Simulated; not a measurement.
# SiGeH6 (singlet): PBE, r2SCAN, B97M-V over a scan of the distance Ge1–H5 along a hydrogen transfer, cc-pVDZ, part 2 of 3

Gaussian basis; cc-pVDZ, all electrons in the functionals. The steps go on from the part before.

## 15. r2SCAN, 1.698 Å

in.yaml reads:

```yaml
crystal:
  periodic: [false, false, false]
  atoms:
    - {symbol: Ge, position_ang: [-0.959505, 0.016507, 0.000000]}
    - {symbol: H, position_ang: [-1.470955, 1.463106, 0.000001]}
    - {symbol: H, position_ang: [-1.470955, -0.706793, 1.252791]}
    - {symbol: H, position_ang: [-1.470955, -0.706793, -1.252792]}
    - {symbol: H, position_ang: [0.738495, 0.016507, 0.000000]}
    - {symbol: Si, position_ang: [2.397495, 0.016507, 0.000000]}
    - {symbol: H, position_ang: [3.009675, -0.857778, 1.090012]}
    - {symbol: H, position_ang: [3.009675, -0.857777, -1.090013]}
basis:
  gaussian: {orbitals: cc-pVDZ}
magnetization: {spin_polarized: true, initial_magnetization: 0}
hamiltonian: {xc: {name: r2SCAN}}
output: {forces: true}
```

Launch:

```console
dft run in.yaml --threads 1 --pin off --events-out ev --progress --plain --max-ram 2393MiB
```

The log of the run (excerpt; [...] marks lines left out):

```text
Functional definition: r2SCAN
  name "r2SCAN"
  cite "Furness, Kaplan, Ning, Perdew & Sun, J. Phys. Chem. Lett. 11, 8208 (2020) doi:10.1021/acs.jpclett.0c02405"
  cite "Furness, Kaplan, Ning, Perdew & Sun, J. Phys. Chem. Lett. 11, 9248 (2020) doi:10.1021/acs.jpclett.0c03077"
  parent r2scan
[...]
961 factors; their error is unknown
[...]
Atom 4 at     0.738495     0.016507     0.000000 Å, force    -1.042374     0.153264    -0.000000 eV/Å
Atom 5 at     2.397495     0.016507     0.000000 Å, force     1.936409     0.946035     0.000000 eV/Å
Atom 6 at     3.009675    -0.857778     1.090012 Å, force    -0.486388    -0.272985     0.239639 eV/Å
Atom 7 at     3.009675    -0.857777    -1.090013 Å, force    -0.486388    -0.272985    -0.239639 eV/Å
Dipole moment:    -0.433219    -0.023155    -0.000000 e Å
```

Wall time 20 s (1 thread of AMD EPYC 7R43, shared host).

From the report: ⟨S²⟩ of the determinant 0.000 (pure singlet: 0.00).

From 1.534 Å: +0.028 eV.

## 16. r2SCAN, 1.753 Å

in.yaml reads:

```yaml
crystal:
  periodic: [false, false, false]
  atoms:
    - {symbol: Ge, position_ang: [-0.960024, 0.016507, 0.000000]}
    - {symbol: H, position_ang: [-1.471474, 1.463106, 0.000001]}
    - {symbol: H, position_ang: [-1.471474, -0.706793, 1.252791]}
    - {symbol: H, position_ang: [-1.471474, -0.706793, -1.252792]}
    - {symbol: H, position_ang: [0.792976, 0.016507, 0.000000]}
    - {symbol: Si, position_ang: [2.396976, 0.016507, 0.000000]}
    - {symbol: H, position_ang: [3.009156, -0.857778, 1.090012]}
    - {symbol: H, position_ang: [3.009156, -0.857777, -1.090013]}
basis:
  gaussian: {orbitals: cc-pVDZ}
magnetization: {spin_polarized: true, initial_magnetization: 0}
hamiltonian: {xc: {name: r2SCAN}}
output: {forces: true}
```

Launched as before.

The log of the run (excerpt; [...] marks lines left out):

```text
Functional definition: r2SCAN
  name "r2SCAN"
  cite "Furness, Kaplan, Ning, Perdew & Sun, J. Phys. Chem. Lett. 11, 8208 (2020) doi:10.1021/acs.jpclett.0c02405"
  cite "Furness, Kaplan, Ning, Perdew & Sun, J. Phys. Chem. Lett. 11, 9248 (2020) doi:10.1021/acs.jpclett.0c03077"
  parent r2scan
[...]
961 factors; their error is unknown
[...]
Atom 4 at     0.792976     0.016507     0.000000 Å, force    -1.546118     0.243039    -0.000000 eV/Å
Atom 5 at     2.396976     0.016507     0.000000 Å, force     2.271395     0.775318    -0.000000 eV/Å
Atom 6 at     3.009156    -0.857778     1.090012 Å, force    -0.496496    -0.216999     0.243941 eV/Å
Atom 7 at     3.009156    -0.857777    -1.090013 Å, force    -0.496496    -0.216999    -0.243941 eV/Å
Dipole moment:    -0.432047    -0.009733     0.000000 e Å
```

Wall time 30 s (1 thread of AMD EPYC 7R43, shared host).

From the report: ⟨S²⟩ of the determinant 0.030 (pure singlet: 0.00).

From 1.534 Å: +0.100 eV.

## 17. r2SCAN, 1.808 Å

in.yaml reads:

```yaml
crystal:
  periodic: [false, false, false]
  atoms:
    - {symbol: Ge, position_ang: [-0.960543, 0.016507, 0.000000]}
    - {symbol: H, position_ang: [-1.471993, 1.463106, 0.000001]}
    - {symbol: H, position_ang: [-1.471993, -0.706793, 1.252791]}
    - {symbol: H, position_ang: [-1.471993, -0.706793, -1.252792]}
    - {symbol: H, position_ang: [0.847457, 0.016507, 0.000000]}
    - {symbol: Si, position_ang: [2.396457, 0.016507, 0.000000]}
    - {symbol: H, position_ang: [3.008637, -0.857778, 1.090012]}
    - {symbol: H, position_ang: [3.008637, -0.857777, -1.090013]}
basis:
  gaussian: {orbitals: cc-pVDZ}
magnetization: {spin_polarized: true, initial_magnetization: 0}
hamiltonian: {xc: {name: r2SCAN}}
```

Same command.

The log of the run (excerpt; [...] marks lines left out):

```text
Functional definition: r2SCAN
  name "r2SCAN"
  cite "Furness, Kaplan, Ning, Perdew & Sun, J. Phys. Chem. Lett. 11, 8208 (2020) doi:10.1021/acs.jpclett.0c02405"
  cite "Furness, Kaplan, Ning, Perdew & Sun, J. Phys. Chem. Lett. 11, 9248 (2020) doi:10.1021/acs.jpclett.0c03077"
  parent r2scan
[...]
961 factors; their error is unknown
[...]
mean field -64488.14726601 eV, -2369.8957003896 hartree, gradient 1.4e-5 eV, S^2 0.155792; 4 other end points of the search recorded, 0 dependent functions left out
reference -64488.14727872 eV, -2369.8957008569 hartree; 26, 26 occupied and 49, 49 virtual orbitals, 961 factors
Total energy: -64488.14727872 eV, -2369.8957008569 hartree
```

Run time: 26 s. Hardware: 1 thread of AMD EPYC 7R43, shared host.

From the report: ⟨S²⟩ of the determinant 0.156 (pure singlet: 0.00).

From 1.534 Å: +0.197 eV.

## 18. r2SCAN, 1.862 Å

in.yaml reads:

```yaml
crystal:
  periodic: [false, false, false]
  atoms:
    - {symbol: Ge, position_ang: [-0.961053, 0.016507, 0.000000]}
    - {symbol: H, position_ang: [-1.472503, 1.463106, 0.000001]}
    - {symbol: H, position_ang: [-1.472503, -0.706793, 1.252791]}
    - {symbol: H, position_ang: [-1.472503, -0.706793, -1.252792]}
    - {symbol: H, position_ang: [0.900947, 0.016507, 0.000000]}
    - {symbol: Si, position_ang: [2.395947, 0.016507, 0.000000]}
    - {symbol: H, position_ang: [3.008127, -0.857778, 1.090012]}
    - {symbol: H, position_ang: [3.008127, -0.857777, -1.090013]}
basis:
  gaussian: {orbitals: cc-pVDZ}
magnetization: {spin_polarized: true, initial_magnetization: 0}
hamiltonian: {xc: {name: r2SCAN}}
```

The command is unchanged.

The log of the run (excerpt; [...] marks lines left out):

```text
Functional definition: r2SCAN
  name "r2SCAN"
  cite "Furness, Kaplan, Ning, Perdew & Sun, J. Phys. Chem. Lett. 11, 8208 (2020) doi:10.1021/acs.jpclett.0c02405"
  cite "Furness, Kaplan, Ning, Perdew & Sun, J. Phys. Chem. Lett. 11, 9248 (2020) doi:10.1021/acs.jpclett.0c03077"
  parent r2scan
[...]
961 factors; their error is unknown
[...]
mean field -64488.02853308 eV, -2369.8913370348 hartree, gradient 1.8e-5 eV, S^2 0.279847; 5 other end points of the search recorded, 0 dependent functions left out
reference -64488.02854585 eV, -2369.8913375043 hartree; 26, 26 occupied and 49, 49 virtual orbitals, 961 factors
Total energy: -64488.02854585 eV, -2369.8913375043 hartree
```

Run time: 26 s. Hardware: 1 thread of AMD EPYC 7R43, shared host.

From the report: ⟨S²⟩ of the determinant 0.280 (pure singlet: 0.00).

From 1.534 Å: +0.315 eV.

## 19. r2SCAN, 1.917 Å

in.yaml reads:

```yaml
crystal:
  periodic: [false, false, false]
  atoms:
    - {symbol: Ge, position_ang: [-0.961572, 0.016507, 0.000000]}
    - {symbol: H, position_ang: [-1.473022, 1.463106, 0.000001]}
    - {symbol: H, position_ang: [-1.473022, -0.706793, 1.252791]}
    - {symbol: H, position_ang: [-1.473022, -0.706793, -1.252792]}
    - {symbol: H, position_ang: [0.955428, 0.016507, 0.000000]}
    - {symbol: Si, position_ang: [2.395428, 0.016507, 0.000000]}
    - {symbol: H, position_ang: [3.007608, -0.857778, 1.090012]}
    - {symbol: H, position_ang: [3.007608, -0.857777, -1.090013]}
basis:
  gaussian: {orbitals: cc-pVDZ}
magnetization: {spin_polarized: true, initial_magnetization: 0}
hamiltonian: {xc: {name: r2SCAN}}
output: {forces: true}
```

Launched as before.

The log of the run:

```text
Functional definition: r2SCAN
  name "r2SCAN"
  cite "Furness, Kaplan, Ning, Perdew & Sun, J. Phys. Chem. Lett. 11, 8208 (2020) doi:10.1021/acs.jpclett.0c02405"
  cite "Furness, Kaplan, Ning, Perdew & Sun, J. Phys. Chem. Lett. 11, 9248 (2020) doi:10.1021/acs.jpclett.0c03077"
  parent r2scan
  parameter k0 = 0.174
  parameter k1 = 0.065
  parameter a1 = 4.9479
  exchange = r2scan_x(k0 = k0, k1 = k1, a1 = a1)
  correlation = r2scan_c
961 factors; their error is unknown
mean field evaluation 1: about -64487.1021 eV, gradient 9.5e0 eV
mean field evaluation 2: about -64485.4838 eV, gradient 1.4e1 eV
mean field evaluation 4: about -64487.8315 eV, gradient 6.2e-1 eV
mean field evaluation 8: about -64487.8251 eV, gradient 1.6e-2 eV
mean field evaluation 16: about -64487.8558 eV, gradient 4.3e-1 eV
mean field evaluation 32: about -64487.8021 eV, gradient 1.1e0 eV
mean field -64487.87643206 eV, -2369.8857474254 hartree, gradient 2.4e-5 eV, S^2 0.399151; 4 other end points of the search recorded, 0 dependent functions left out
the calculation of the forces begins
reference -64487.87644488 eV, -2369.8857478968 hartree; 26, 26 occupied and 49, 49 virtual orbitals, 961 factors
Total energy: -64487.87644488 eV, -2369.8857478968 hartree
Atom 0 at    -0.961572     0.016507     0.000000 Å, force    -0.266808    -0.593824    -0.000000 eV/Å
Atom 1 at    -1.473022     1.463106     0.000001 Å, force     0.256386     0.148079     0.000000 eV/Å
Atom 2 at    -1.473022    -0.706793     1.252791 Å, force     0.013376    -0.041936     0.107285 eV/Å
Atom 3 at    -1.473022    -0.706793    -1.252792 Å, force     0.013376    -0.041936    -0.107285 eV/Å
Atom 4 at     0.955428     0.016507     0.000000 Å, force    -3.116194     0.450536     0.000000 eV/Å
Atom 5 at     2.395428     0.016507     0.000000 Å, force     4.065764    -0.083767    -0.000000 eV/Å
Atom 6 at     3.007608    -0.857778     1.090012 Å, force    -0.482950     0.081424     0.273534 eV/Å
Atom 7 at     3.007608    -0.857777    -1.090013 Å, force    -0.482950     0.081424    -0.273534 eV/Å
Dipole moment:    -0.320942     0.041900    -0.000000 e Å
```

It took 19 s on 1 thread of AMD EPYC 7R43, shared host.

From the report: ⟨S²⟩ of the determinant 0.399 (pure singlet: 0.00).

From 1.534 Å: +0.467 eV.

## 20. B97M-V, 1.427 Å

in.yaml reads:

```yaml
crystal:
  periodic: [false, false, false]
  atoms:
    - {symbol: Ge, position_ang: [-0.956947, 0.016507, 0.000000]}
    - {symbol: H, position_ang: [-1.468397, 1.463106, 0.000001]}
    - {symbol: H, position_ang: [-1.468396, -0.706793, 1.252791]}
    - {symbol: H, position_ang: [-1.468397, -0.706793, -1.252792]}
    - {symbol: H, position_ang: [0.470053, 0.016507, 0.000000]}
    - {symbol: Si, position_ang: [2.400053, 0.016507, 0.000000]}
    - {symbol: H, position_ang: [3.012234, -0.857778, 1.090012]}
    - {symbol: H, position_ang: [3.012233, -0.857777, -1.090013]}
basis:
  gaussian: {orbitals: cc-pVDZ}
magnetization: {spin_polarized: true, initial_magnetization: 0}
hamiltonian: {xc: {name: B97M-V}}
```

Launched as before.

The log of the run (excerpt; [...] marks lines left out):

```text
Functional definition: B97M-V
  name "B97M-V"
  cite "Mardirossian & Head-Gordon, J. Chem. Phys. 142, 074111 (2015) doi:10.1063/1.4907719"
  cite "Becke, J. Chem. Phys. 107, 8554 (1997) doi:10.1063/1.475007"
  cite "Vydrov & Van Voorhis, J. Chem. Phys. 133, 244103 (2010) doi:10.1063/1.3521275"
  # Of w^i u^j: cxij and so on, Table III.
[...]
  gx(w, u) = cx00 + cx01*u + cx02*u^2 + (cx10 + cx11*u)*w
[...]
  gos(w, u) = cos00 + cos01*u + cos03*u^3 + cos10*w + cos32*w^3*u^2
[...]
      + integral(e_c_pw_mod_opposite_spin*gos(b97_w_opposite, b97_u_opposite)) + vv10(b, c)
961 factors; their error is unknown
[...]
mean field -64476.87558089 eV, -2369.4814736016 hartree, gradient 3.3e-5 eV, S^2 0.000000; 1 other end points of the search recorded, 0 dependent functions left out
reference -64476.87563645 eV, -2369.4814756435 hartree; 26, 26 occupied and 49, 49 virtual orbitals, 961 factors
Total energy: -64476.87563645 eV, -2369.4814756435 hartree
```

It took 12 s on 1 thread of AMD EPYC 7R43, shared host; peak memory 0.27 GiB.

From the report: ⟨S²⟩ of the determinant 0.000 (pure singlet: 0.00).

## 21. B97M-V, 1.534 Å

in.yaml reads:

```yaml
crystal:
  periodic: [false, false, false]
  atoms:
    - {symbol: Ge, position_ang: [-0.957960, 0.016507, 0.000000]}
    - {symbol: H, position_ang: [-1.469410, 1.463106, 0.000001]}
    - {symbol: H, position_ang: [-1.469410, -0.706793, 1.252791]}
    - {symbol: H, position_ang: [-1.469410, -0.706793, -1.252792]}
    - {symbol: H, position_ang: [0.576390, 0.016507, 0.000000]}
    - {symbol: Si, position_ang: [2.399040, 0.016507, 0.000000]}
    - {symbol: H, position_ang: [3.011220, -0.857778, 1.090012]}
    - {symbol: H, position_ang: [3.011220, -0.857777, -1.090013]}
basis:
  gaussian: {orbitals: cc-pVDZ}
magnetization: {spin_polarized: true, initial_magnetization: 0}
hamiltonian: {xc: {name: B97M-V}}
```

The command is unchanged.

The log of the run (excerpt; [...] marks lines left out):

```text
Functional definition: B97M-V
  name "B97M-V"
  cite "Mardirossian & Head-Gordon, J. Chem. Phys. 142, 074111 (2015) doi:10.1063/1.4907719"
  cite "Becke, J. Chem. Phys. 107, 8554 (1997) doi:10.1063/1.475007"
  cite "Vydrov & Van Voorhis, J. Chem. Phys. 133, 244103 (2010) doi:10.1063/1.3521275"
  # Of w^i u^j: cxij and so on, Table III.
[...]
  gx(w, u) = cx00 + cx01*u + cx02*u^2 + (cx10 + cx11*u)*w
[...]
  gos(w, u) = cos00 + cos01*u + cos03*u^3 + cos10*w + cos32*w^3*u^2
[...]
      + integral(e_c_pw_mod_opposite_spin*gos(b97_w_opposite, b97_u_opposite)) + vv10(b, c)
961 factors; their error is unknown
[...]
mean field -64477.07126966 eV, -2369.4886650316 hartree, gradient 7.2e-6 eV, S^2 0.000000; 1 other end points of the search recorded, 0 dependent functions left out
reference -64477.07132525 eV, -2369.4886670744 hartree; 26, 26 occupied and 49, 49 virtual orbitals, 961 factors
Total energy: -64477.07132525 eV, -2369.4886670744 hartree
```

It took 12 s on 1 thread of AMD EPYC 7R43, shared host; peak memory 0.26 GiB.

From the report: ⟨S²⟩ of the determinant 0.000 (pure singlet: 0.00).

## 22. B97M-V, 1.589 Å

in.yaml reads:

```yaml
crystal:
  periodic: [false, false, false]
  atoms:
    - {symbol: Ge, position_ang: [-0.958476, 0.016507, 0.000000]}
    - {symbol: H, position_ang: [-1.469926, 1.463106, 0.000001]}
    - {symbol: H, position_ang: [-1.469926, -0.706793, 1.252791]}
    - {symbol: H, position_ang: [-1.469926, -0.706793, -1.252792]}
    - {symbol: H, position_ang: [0.630524, 0.016507, 0.000000]}
    - {symbol: Si, position_ang: [2.398524, 0.016507, 0.000000]}
    - {symbol: H, position_ang: [3.010704, -0.857778, 1.090012]}
    - {symbol: H, position_ang: [3.010704, -0.857777, -1.090013]}
basis:
  gaussian: {orbitals: cc-pVDZ}
magnetization: {spin_polarized: true, initial_magnetization: 0}
hamiltonian: {xc: {name: B97M-V}}
```

Same command.

The log of the run (excerpt; [...] marks lines left out):

```text
Functional definition: B97M-V
  name "B97M-V"
  cite "Mardirossian & Head-Gordon, J. Chem. Phys. 142, 074111 (2015) doi:10.1063/1.4907719"
  cite "Becke, J. Chem. Phys. 107, 8554 (1997) doi:10.1063/1.475007"
  cite "Vydrov & Van Voorhis, J. Chem. Phys. 133, 244103 (2010) doi:10.1063/1.3521275"
  # Of w^i u^j: cxij and so on, Table III.
[...]
  gx(w, u) = cx00 + cx01*u + cx02*u^2 + (cx10 + cx11*u)*w
[...]
  gos(w, u) = cos00 + cos01*u + cos03*u^3 + cos10*w + cos32*w^3*u^2
[...]
      + integral(e_c_pw_mod_opposite_spin*gos(b97_w_opposite, b97_u_opposite)) + vv10(b, c)
961 factors; their error is unknown
[...]
mean field -64477.09981837 eV, -2369.4897141770 hartree, gradient 6.2e-6 eV, S^2 0.000000; 1 other end points of the search recorded, 0 dependent functions left out
reference -64477.09987397 eV, -2369.4897162204 hartree; 26, 26 occupied and 49, 49 virtual orbitals, 961 factors
Total energy: -64477.09987397 eV, -2369.4897162204 hartree
```

It took 13 s on 1 thread of AMD EPYC 7R43, shared host; peak memory 0.27 GiB.

From the report: ⟨S²⟩ of the determinant 0.000 (pure singlet: 0.00).

From 1.534 Å: -0.029 eV.

## 23. B97M-V, 1.644 Å

in.yaml reads:

```yaml
crystal:
  periodic: [false, false, false]
  atoms:
    - {symbol: Ge, position_ang: [-0.958995, 0.016507, 0.000000]}
    - {symbol: H, position_ang: [-1.470445, 1.463106, 0.000001]}
    - {symbol: H, position_ang: [-1.470445, -0.706793, 1.252791]}
    - {symbol: H, position_ang: [-1.470445, -0.706793, -1.252792]}
    - {symbol: H, position_ang: [0.685005, 0.016507, 0.000000]}
    - {symbol: Si, position_ang: [2.398005, 0.016507, 0.000000]}
    - {symbol: H, position_ang: [3.010185, -0.857778, 1.090012]}
    - {symbol: H, position_ang: [3.010185, -0.857777, -1.090013]}
basis:
  gaussian: {orbitals: cc-pVDZ}
magnetization: {spin_polarized: true, initial_magnetization: 0}
hamiltonian: {xc: {name: B97M-V}}
```

Launched as before.

The log of the run (excerpt; [...] marks lines left out):

```text
Functional definition: B97M-V
  name "B97M-V"
  cite "Mardirossian & Head-Gordon, J. Chem. Phys. 142, 074111 (2015) doi:10.1063/1.4907719"
  cite "Becke, J. Chem. Phys. 107, 8554 (1997) doi:10.1063/1.475007"
  cite "Vydrov & Van Voorhis, J. Chem. Phys. 133, 244103 (2010) doi:10.1063/1.3521275"
  # Of w^i u^j: cxij and so on, Table III.
[...]
  gx(w, u) = cx00 + cx01*u + cx02*u^2 + (cx10 + cx11*u)*w
[...]
  gos(w, u) = cos00 + cos01*u + cos03*u^3 + cos10*w + cos32*w^3*u^2
[...]
      + integral(e_c_pw_mod_opposite_spin*gos(b97_w_opposite, b97_u_opposite)) + vv10(b, c)
961 factors; their error is unknown
[...]
mean field -64477.09086259 eV, -2369.4893850584 hartree, gradient 1.1e-5 eV, S^2 0.000000; 1 other end points of the search recorded, 0 dependent functions left out
reference -64477.09091821 eV, -2369.4893871024 hartree; 26, 26 occupied and 49, 49 virtual orbitals, 961 factors
Total energy: -64477.09091821 eV, -2369.4893871024 hartree
```

Wall time 14 s (1 thread of AMD EPYC 7R43, shared host); peak memory 0.26 GiB.

From the report: ⟨S²⟩ of the determinant 0.000 (pure singlet: 0.00).

From 1.534 Å: -0.020 eV.

## 24. B97M-V, 1.698 Å

in.yaml reads:

```yaml
crystal:
  periodic: [false, false, false]
  atoms:
    - {symbol: Ge, position_ang: [-0.959505, 0.016507, 0.000000]}
    - {symbol: H, position_ang: [-1.470955, 1.463106, 0.000001]}
    - {symbol: H, position_ang: [-1.470955, -0.706793, 1.252791]}
    - {symbol: H, position_ang: [-1.470955, -0.706793, -1.252792]}
    - {symbol: H, position_ang: [0.738495, 0.016507, 0.000000]}
    - {symbol: Si, position_ang: [2.397495, 0.016507, 0.000000]}
    - {symbol: H, position_ang: [3.009675, -0.857778, 1.090012]}
    - {symbol: H, position_ang: [3.009675, -0.857777, -1.090013]}
basis:
  gaussian: {orbitals: cc-pVDZ}
magnetization: {spin_polarized: true, initial_magnetization: 0}
hamiltonian: {xc: {name: B97M-V}}
```

Launched as before.

The log of the run (excerpt; [...] marks lines left out):

```text
Functional definition: B97M-V
  name "B97M-V"
  cite "Mardirossian & Head-Gordon, J. Chem. Phys. 142, 074111 (2015) doi:10.1063/1.4907719"
  cite "Becke, J. Chem. Phys. 107, 8554 (1997) doi:10.1063/1.475007"
  cite "Vydrov & Van Voorhis, J. Chem. Phys. 133, 244103 (2010) doi:10.1063/1.3521275"
  # Of w^i u^j: cxij and so on, Table III.
[...]
  gx(w, u) = cx00 + cx01*u + cx02*u^2 + (cx10 + cx11*u)*w
[...]
  gos(w, u) = cos00 + cos01*u + cos03*u^3 + cos10*w + cos32*w^3*u^2
[...]
      + integral(e_c_pw_mod_opposite_spin*gos(b97_w_opposite, b97_u_opposite)) + vv10(b, c)
961 factors; their error is unknown
[...]
mean field -64477.04921310 eV, -2369.4878544676 hartree, gradient 1.8e-5 eV, S^2 0.000000; 1 other end points of the search recorded, 0 dependent functions left out
reference -64477.04926873 eV, -2369.4878565123 hartree; 26, 26 occupied and 49, 49 virtual orbitals, 961 factors
Total energy: -64477.04926873 eV, -2369.4878565123 hartree
```

It took 14 s on 1 thread of AMD EPYC 7R43, shared host; peak memory 0.26 GiB.

From the report: ⟨S²⟩ of the determinant 0.000 (pure singlet: 0.00).

From 1.534 Å: +0.022 eV.

## 25. B97M-V, 1.753 Å

in.yaml reads:

```yaml
crystal:
  periodic: [false, false, false]
  atoms:
    - {symbol: Ge, position_ang: [-0.960024, 0.016507, 0.000000]}
    - {symbol: H, position_ang: [-1.471474, 1.463106, 0.000001]}
    - {symbol: H, position_ang: [-1.471474, -0.706793, 1.252791]}
    - {symbol: H, position_ang: [-1.471474, -0.706793, -1.252792]}
    - {symbol: H, position_ang: [0.792976, 0.016507, 0.000000]}
    - {symbol: Si, position_ang: [2.396976, 0.016507, 0.000000]}
    - {symbol: H, position_ang: [3.009156, -0.857778, 1.090012]}
    - {symbol: H, position_ang: [3.009156, -0.857777, -1.090013]}
basis:
  gaussian: {orbitals: cc-pVDZ}
magnetization: {spin_polarized: true, initial_magnetization: 0}
hamiltonian: {xc: {name: B97M-V}}
```

Same command.

The log of the run (excerpt; [...] marks lines left out):

```text
Functional definition: B97M-V
  name "B97M-V"
  cite "Mardirossian & Head-Gordon, J. Chem. Phys. 142, 074111 (2015) doi:10.1063/1.4907719"
  cite "Becke, J. Chem. Phys. 107, 8554 (1997) doi:10.1063/1.475007"
  cite "Vydrov & Van Voorhis, J. Chem. Phys. 133, 244103 (2010) doi:10.1063/1.3521275"
  # Of w^i u^j: cxij and so on, Table III.
[...]
  gx(w, u) = cx00 + cx01*u + cx02*u^2 + (cx10 + cx11*u)*w
[...]
  gos(w, u) = cos00 + cos01*u + cos03*u^3 + cos10*w + cos32*w^3*u^2
[...]
      + integral(e_c_pw_mod_opposite_spin*gos(b97_w_opposite, b97_u_opposite)) + vv10(b, c)
961 factors; their error is unknown
[...]
mean field -64476.97448850 eV, -2369.4851083894 hartree, gradient 2.9e-5 eV, S^2 0.000000; 2 other end points of the search recorded, 0 dependent functions left out
reference -64476.97454415 eV, -2369.4851104346 hartree; 26, 26 occupied and 49, 49 virtual orbitals, 961 factors
Total energy: -64476.97454415 eV, -2369.4851104346 hartree
```

Run time: 17 s. Hardware: 1 thread of AMD EPYC 7R43, shared host; peak memory 0.27 GiB.

From the report: ⟨S²⟩ of the determinant 0.000 (pure singlet: 0.00).

From 1.534 Å: +0.097 eV.

[end of part 2 of 3]
